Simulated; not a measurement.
# MgPd (database structure): how the settings move a relaxation

Aim: see which settings change the result for MgPd (database structure), by how much, and at what cost.

Computed with an electronic-structure code (reference: DFT PBE, plane waves, PAW, scalar-relativistic, no spin polarisation, unless a step's input says otherwise).

### Step 1. The system as given

It takes space group Pm-3m (No. 221, cubic). The conventional cell has a = 3.131 Å, b = 3.131 Å, c = 3.131 Å, α = 90.00°, β = 90.00°, γ = 90.00°. Around Mg (site symmetry m-3m) lie 8 Pd at 2.71 Å. Pd (site symmetry m-3m) is surrounded by 8 Mg at 2.71 Å.

As a file:

```
CELL_PARAMETERS angstrom
3.13071 0.00000 0.00000
0.00000 3.13071 0.00000
0.00000 0.00000 3.13071
ATOMIC_POSITIONS crystal
Mg 0.00000 0.00000 0.00000
Pd 0.50000 0.50000 0.50000
```

### Step 2. Reference

Input file input.yaml:

```yaml
crystal:
  lattice:
    - [3.130711, 0.0, 0.0]
    - [0.0, 3.130711, 0.0]
    - [0.0, 0.0, 3.130711]
  atoms:
    - { symbol: Mg, position: [0.0, 0.0, 0.0] }
    - { symbol: Pd, position: [0.5, 0.5, 0.5] }
  symmetry: { tolerance: 0.0003 }
kpoints:
  mp_grid: { grid: [6, 6, 6], shift: [0, 0, 0] }
magnetization:
  spin_polarized: false
scf:
  occupations: { method: fermi_dirac }
hamiltonian:
  pseudopotentials: { kind: paw }
  xc: pbe
basis:
  ecutwfc: 420
output:
  forces: true
  stress: true
  eigenvalues: true
relax:
  max_steps: 40
  cell: {}
```

On the command line:

```sh
dft run input.yaml --threads 1 --pin off --max-ram 2560MiB --backend cpu --events-out ev --progress --plain --runs-dir out
```

The program printed, cut to the lines that bear on the results:

```text
Warning: RAYON_NUM_THREADS=1 ignored (pool sized by the plan → 1); use --threads N
[...]
Pseudopotentials: kind: paw
Pseudopotential: Mg, paw, valence charge 10, recommended cutoff 420 eV (normal), Mg.paw
Pseudopotential: Pd, paw, valence charge 18, recommended cutoff 420 eV (normal), Pd.paw
Functional definition: PBE
[...]
Crystal: 2 atoms, lattice volume = 30.685 Å³
Basis set: ecut = 420 eV, 619 PW (Γ), exchange–correlation on 48×48×48 points (8 copies of the dense FFT grid, shifted against one another)
Bands: 18, of which v1, the nominal top of the filled ones, is band 14 counted from 1 (13 counted from 0)
Symmetry: 48 space group operations
Space group: Pm-3m (ITA 221), of the structure as read, at distance tolerance 9.4e-4 Å
k-points: 20 of 216
[...]
SCF iter   1: F=—  HF=-8898.046435 eV  |F-HF|=—  |Δ(HF+E_count)|=         —  Δρ=1.88e-3  dr2=2.48e-4  ethr=1.77e-3  ⟨swp⟩=5.2  Hψ=1681  notcnv=0
[...]
relax step   1: F+E_penalty+E_count = -8898.04711130 eV  Δ(F+E_penalty+E_count) = +0.000e0 eV  max|allowed force component| = 7.478e-30 eV/Å  Δτ_max = 0.0000 Å  P = +6.185 GPa  Ω = 30.685 Å³  (6 SCF iters, dr2 threshold 1.00e-7 eV, accepted)
[...]
relax step   4: F+E_penalty+E_count = -8898.08079553 eV  Δ(F+E_penalty+E_count) = -8.806e-6 eV  max|allowed force component| = 4.234e-29 eV/Å  Δτ_max = 0.0000 Å  P = +0.001 GPa  Ω = 32.548 Å³  energy of the carried Pulay correction = -3.734e-4 eV  (6 SCF iters, dr2 threshold 9.93e-9 eV, accepted)
[...]
SCF converged after 6 iterations
Free energy (F): -8898.081080 eV
[...]
E sigma→0 (E₀):  -8898.058487 eV
Entropy (-TS):   -0.045186 eV (-22.593 meV/atom)
Fermi energy:    13.074185 eV
[...]
--- Forces (eV/Å), atoms counted from 1 ---
  atom   1  Mg     0.00000000     0.00000000    -0.00000000
  atom   2  Pd     0.00000000    -0.00000000     0.00000000
[...]
--- Stress (GPa, compression-positive) ---
       -0.009147      -0.000000      -0.000000
       -0.000000      -0.009147      -0.000000
       -0.000000       0.000000      -0.009147
  P = ⅓ Tr σ = -0.0091 GPa (-0.091 kbar)
--- Band table (eV; the first three rows and the last of 20) ---
  k-point 0: bands = ["-71.1782", "-61.9446", "-36.9040", "-36.9040", "-36.9040", "-28.6915", "-28.6915", "-28.6915", "5.7053", "9.2863", "9.2863", "11.1610", "11.1610", "11.1610", "20.0691", "20.0691", "20.0691", "22.8052"]
[...]
--- Relaxed structure (4 steps of the walk, 4 accepted, 1 SCFs on fresh bases) ---
  F+E_penalty+E_count = -8898.08108016 eV   max|allowed force component| = 2.169e-29 eV/Å   (the final SCF, on the basis selected at the relaxed cell)
  cell:  # Å, volume = 32.5480 Å³
    - [3.192822717140648, 1.2037062152420224e-34, 2.5679065925163143e-34]
    - [1.2839532962581572e-34, 3.192822717140648, -1.2839532962581572e-34]
    - [2.5679065925163143e-34, -1.2839532962581572e-34, 3.192822717140648]
  atoms:
    - { symbol: Mg, position: [-1.640462241656263e-34, -2.5632222525864354e-36, 1.5379333515525608e-35] }
    - { symbol: Pd, position: [0.5000000000000001, 0.5000000000000001, 0.5000000000000001] }
```

It took 3.6 s on 1 thread of Arm Neoverse V2, shared host; peak memory 0.28 GiB.

### Step 3. Changing settings: occupations.method methfessel_paxton, occupations.width 0.025, hubbard.sites [{species: Pd, l: d, u_eff: 5.0}], hubbard.double_counting amf, f_tol 0.05, max_displacement 0.5

input.yaml, as its differences from that of step 2:

```diff
@@ -14,3 +14,3 @@
 scf:
-  occupations: { method: fermi_dirac }
+  occupations: { method: methfessel_paxton, width: 0.025 }
 hamiltonian:
@@ -18,2 +18,3 @@
   xc: pbe
+  hubbard: { sites: [{ species: Pd, l: d, u_eff: 5.0 }], double_counting: amf }
 basis:
@@ -27 +28,3 @@
   cell: {}
+  f_tol: 0.05
+  max_displacement: 0.5
```

On the command line:

```sh
dft run input.yaml --threads 1 --pin off --max-ram 2560MiB --backend cpu --events-out ev --progress --plain --runs-dir out
```

The program printed, cut to the lines that bear on the results:

```text
Warning: RAYON_NUM_THREADS=1 ignored (pool sized by the plan → 1); use --threads N
Mg: projections on atomic orbitals take those of the free atom [He] 2s2 2p6 3s2, of charge +0.00 (hamiltonian.pseudopotentials.projection_atoms); the dataset's partial waves leave at most 2.0e-8 of an orbital's norm unspanned inside its sphere
Pd: projections on atomic orbitals take those of the free atom [Ar 3d10] 4s2 4p6 4d10, of charge +0.00 (hamiltonian.pseudopotentials.projection_atoms); the dataset's partial waves leave at most 1.0e-5 of an orbital's norm unspanned inside its sphere
[...]
[... 4 set-up lines as earlier in the session ...]
[...]
Crystal: 2 atoms, lattice volume = 30.685 Å³
[...]
       -0.000000      -0.000000      -0.008150
  P = ⅓ Tr σ = -0.0081 GPa (-0.081 kbar)
--- Band table (eV; the first three rows and the last of 20) ---
  k-point 0: bands = ["-71.1630", "-61.9475", "-36.8894", "-36.8894", "-36.8894", "-28.6943", "-28.6943", "-28.6943", "5.7072", "9.3385", "9.3385", "11.1445", "11.1445", "11.1445", "20.0717", "20.0717", "20.0717", "22.8093"]
[...]
Occupation matrices written to <dir>
--- Relaxed structure (4 steps of the walk, 4 accepted, 1 SCFs on fresh bases) ---
  F+E_penalty+E_count = -8898.05565327 eV   max|allowed force component| = 2.538e-29 eV/Å   (the final SCF, on the basis selected at the relaxed cell)
  cell:  # Å, volume = 32.5441 Å³
    - [3.192694688808616, 4.413589455887415e-34, 6.4197664812907865e-34]
    - [4.734577779951955e-34, 3.192694688808616, -1.2839532962581572e-34]
    - [5.7777898331617076e-34, -1.2839532962581572e-34, 3.192694688808616]
  atoms:
    - { symbol: Mg, position: [-8.202311208274386e-35, 7.68966675774896e-36, -5.126444505167043e-36] }
    - { symbol: Pd, position: [0.49999999999999994, 0.49999999999999994, 0.49999999999999994] }
```

Wall time 5 s (1 thread of Arm Neoverse V2, shared host); peak memory 0.27 GiB.

Changing the smearing, Hubbard U, convergence setting and walk settings moves the energy by +1.5 meV/atom (σ→0 values). The U term adds an energy of its own, so the shift says nothing about which run is better.

### Step 4. Variant: hubbard.sites [{species: Pd, l: d, u_eff: 1.0}], hubbard.double_counting fll, ecutwfc 600 eV

input.yaml, as its differences from that of step 2:

```diff
@@ -18,4 +18,5 @@
   xc: pbe
+  hubbard: { sites: [{ species: Pd, l: d, u_eff: 1.0 }], double_counting: fll }
 basis:
-  ecutwfc: 420
+  ecutwfc: "600 eV"
 output:
```

On the command line:

```sh
dft run input.yaml --threads 1 --pin off --max-ram 2560MiB --backend cpu --events-out ev --progress --plain --runs-dir out
```

The program printed, cut to the lines that bear on the results:

```text
Warning: RAYON_NUM_THREADS=1 ignored (pool sized by the plan → 1); use --threads N
Mg: projections on atomic orbitals take those of the free atom [He] 2s2 2p6 3s2, of charge +0.00 (hamiltonian.pseudopotentials.projection_atoms); the dataset's partial waves leave at most 2.0e-8 of an orbital's norm unspanned inside its sphere
Pd: projections on atomic orbitals take those of the free atom [Ar 3d10] 4s2 4p6 4d10, of charge +0.00 (hamiltonian.pseudopotentials.projection_atoms); the dataset's partial waves leave at most 1.0e-5 of an orbital's norm unspanned inside its sphere
[...]
[... 4 set-up lines as earlier in the session ...]
[...]
Crystal: 2 atoms, lattice volume = 30.685 Å³
[...]
       -0.000758       0.000000      -0.000000
        0.000000      -0.000758      -0.000000
       -0.000000      -0.000000      -0.000758
  P = ⅓ Tr σ = -0.0008 GPa (-0.008 kbar)
--- Band table (eV; the first three rows and the last of 20) ---
  k-point 0: bands = ["-71.0092", "-61.9905", "-36.7415", "-36.7415", "-36.7415", "-28.7376", "-28.7376", "-28.7376", "5.7205", "8.9277", "8.9277", "10.8121", "10.8121", "10.8121", "20.0901", "20.0901", "20.0901", "22.8384"]
[...]
Occupation matrices written to <dir>
--- Relaxed structure (4 steps of the walk, 4 accepted, 1 SCFs on fresh bases) ---
  F+E_penalty+E_count = -8897.95673274 eV   max|allowed force component| = 3.155e-30 eV/Å   (the final SCF, on the basis selected at the relaxed cell)
  cell:  # Å, volume = 32.5170 Å³
    - [3.191809531786488, 1.3481509610710651e-33, 6.419766481290786e-35]
    - [1.3160521286646111e-33, 3.191809531786488, 0.0]
    - [6.419766481290786e-35, 0.0, 3.191809531786488]
  atoms:
    - { symbol: Mg, position: [-8.202311208275429e-35, -2.5632222525851824e-35, -1.537933351550113e-35] }
    - { symbol: Pd, position: [0.5, 0.5, 0.5] }
```

Run time: 6.8 s. Hardware: 1 thread of Arm Neoverse V2, shared host; peak memory 0.3 GiB.

Changing the Hubbard U and cutoff moves the energy by +62.2 meV/atom. The U term adds an energy of its own, so the shift says nothing about which run is better. Cost: 31 SCF cycles against 30, 6.8 s against 3.6 s.

### Step 5. Variant: occupations.method methfessel_paxton, occupations.width 0.05

input.yaml, as its differences from that of step 2:

```diff
@@ -14,3 +14,3 @@
 scf:
-  occupations: { method: fermi_dirac }
+  occupations: { method: methfessel_paxton, width: 0.05 }
 hamiltonian:
@@ -24,2 +24,6 @@
   eigenvalues: true
+  write_density: true
+  write_potential: true
+  elf: true
+  volumetric_format: npy
 relax:
```

On the command line:

```sh
dft run input.yaml --threads 1 --pin off --max-ram 2560MiB --backend cpu --events-out ev --progress --plain --runs-dir out
```

The program printed, cut to the lines that bear on the results:

```text
Warning: RAYON_NUM_THREADS=1 ignored (pool sized by the plan → 1); use --threads N
[...]
[... 4 set-up lines as earlier in the session ...]
[...]
Crystal: 2 atoms, lattice volume = 30.685 Å³
Basis set: ecut = 420 eV, 619 PW (Γ), exchange–correlation on 48×48×48 points (8 copies of the dense FFT grid, shifted against one another)
Bands: 18, of which v1, the nominal top of the filled ones, is band 14 counted from 1 (13 counted from 0)
[... 2 set-up lines as earlier in the session ...]
k-points: 20 of 216
[...]
SCF iter   1: F=—  HF=-8898.020174 eV  |F-HF|=—  |Δ(HF+E_count)|=         —  Δρ=3.91e-3  dr2=2.27e-3  ethr=1.77e-3  ⟨swp⟩=5.3  Hψ=1710  notcnv=0
[...]
        0.000000      -0.008485       0.000000
        0.000000       0.000000      -0.008485
  P = ⅓ Tr σ = -0.0085 GPa (-0.085 kbar)
--- Band table (eV; the first three rows and the last of 20) ---
  k-point 0: bands = ["-71.1613", "-61.9476", "-36.8879", "-36.8879", "-36.8879", "-28.6944", "-28.6944", "-28.6944", "5.7065", "9.2975", "9.2975", "11.1729", "11.1729", "11.1729", "20.0704", "20.0704", "20.0704", "22.8080"]
[...]
--- Relaxed structure (4 steps of the walk, 4 accepted, 1 SCFs on fresh bases) ---
  F+E_penalty+E_count = -8898.05515877 eV   max|allowed force component| = 1.288e-29 eV/Å   (the final SCF, on the basis selected at the relaxed cell)
  cell:  # Å, volume = 32.5462 Å³
    - [3.1927650215400964, -3.2098832406453932e-34, 3.851859888774472e-34]
    - [-3.2098832406453932e-34, 3.1927650215400964, -1.2839532962581572e-34]
    - [7.703719777548943e-34, -1.2839532962581572e-34, 3.1927650215400964]
  atoms:
    - { symbol: Mg, position: [-6.664377856724964e-35, 1.2816111262889923e-35, 5.828092645481933e-49] }
    - { symbol: Pd, position: [0.49999999999999994, 0.49999999999999994, 0.49999999999999994] }
```

Wall time 3.8 s (1 thread of Arm Neoverse V2, shared host); peak memory 0.28 GiB.

Changing the smearing moves the energy by +1.8 meV/atom (σ→0 values).

### Step 6. Variant: mp_grid.grid [2, 2, 2]

input.yaml, as its differences from that of step 2:

```diff
@@ -10,3 +10,3 @@
 kpoints:
-  mp_grid: { grid: [6, 6, 6], shift: [0, 0, 0] }
+  mp_grid: { grid: [2, 2, 2], shift: [0, 0, 0] }
 magnetization:
```

On the command line:

```sh
dft run input.yaml --threads 1 --pin off --max-ram 2560MiB --backend cpu --events-out ev --progress --plain --runs-dir out
```

The program printed, cut to the lines that bear on the results:

```text
Warning: RAYON_NUM_THREADS=1 ignored (pool sized by the plan → 1); use --threads N
[...]
[... 4 set-up lines as earlier in the session ...]
[...]
Crystal: 2 atoms, lattice volume = 30.685 Å³
Basis set: ecut = 420 eV, 619 PW (Γ), exchange–correlation on 48×48×48 points (8 copies of the dense FFT grid, shifted against one another)
Bands: 18, of which v1, the nominal top of the filled ones, is band 14 counted from 1 (13 counted from 0)
[... 2 set-up lines as earlier in the session ...]
k-points: 4 of 8
[...]
SCF iter   1: F=—  HF=-8896.555747 eV  |F-HF|=—  |Δ(HF+E_count)|=         —  Δρ=1.40e-2  dr2=5.65e-2  ethr=1.77e-3  ⟨swp⟩=5.0  Hψ=317  notcnv=0
[...]
        0.004270      -0.000000      -0.000000
       -0.000000       0.004270      -0.000000
       -0.000000      -0.000000       0.004270
  P = ⅓ Tr σ = 0.0043 GPa (0.043 kbar)
--- Band table (eV) ---
  k-point 0: bands = ["-72.3151", "-63.8296", "-38.0718", "-38.0718", "-38.0718", "-30.5792", "-30.5792", "-30.5792", "4.5480", "8.2195", "8.2195", "9.8262", "9.8262", "9.8262", "17.8682", "17.8682", "17.8682", "20.5719"]
[...]
--- Relaxed structure (5 steps of the walk, 5 accepted, 2 SCFs on fresh bases) ---
  F+E_penalty+E_count = -8896.79050655 eV   max|allowed force component| = 9.887e-29 eV/Å   (the final SCF, on the basis selected at the relaxed cell)
  cell:  # Å, volume = 36.2803 Å³
    - [3.31047581946403, -6.7006312648472595e-34, -7.7037197775489426e-34]
    - [-5.416677968589101e-34, 3.31047581946403, -2.5679065925163143e-34]
    - [-8.024708101613482e-34, -2.5679065925163143e-34, 3.31047581946403]
  atoms:
    - { symbol: Mg, position: [-1.0252888938798911e-35, 2.499141688601917e-35, 2.050577802053296e-35] }
    - { symbol: Pd, position: [0.49999999999999994, 0.49999999999999994, 0.49999999999999994] }
```

Wall time 2.6 s (1 thread of Arm Neoverse V2, shared host); peak memory 0.26 GiB.

Changing the k-point mesh moves the energy by +645.3 meV/atom, and the final volume goes from 32.55 to 36.28 Å³. The energy is not variational in the mesh, so the sign tells nothing. The variant is not converged in its settings.

### Step 7. Side by side

```csv
run,ending,energy change,pressure (GPa),gap (eV),force (eV/Å),cycles,time
reference,converged,0,0.0,0.00,0.00,30,3.6 s
"1: occupations.method methfessel_paxton, occupations.width 0.025, hubbard.sites [{species: Pd, l: d, u_eff: 5.0}], hubbard.double_counting amf, f_tol 0.05, max_displacement 0.5",converged,+1.5 meV/atom (σ→0) (U changed: no physical gain or loss),0.0,0.00,0.00,29,5 s
"2: hubbard.sites [{species: Pd, l: d, u_eff: 1.0}], hubbard.double_counting fll, ecutwfc 600 eV",converged,+62.2 meV/atom (U changed: no physical gain or loss),0.0,0.00,0.00,31,6.8 s
"3: occupations.method methfessel_paxton, occupations.width 0.05",converged,+1.8 meV/atom (σ→0),0.0,0.00,0.00,24,3.8 s
"4: mp_grid.grid [2, 2, 2]",converged,+645.3 meV/atom,0.0,0.00,0.00,47,2.6 s
```

Times don't compare one to one where runs were asked for different outputs or read a saved state (see the inputs); cycles may leave out searches for a lower state.

A changed U is a change of model: its shifts are not errors of convergence.

Caveats on the reference run: its mesh is coarse for a cell with so small a gap or none.
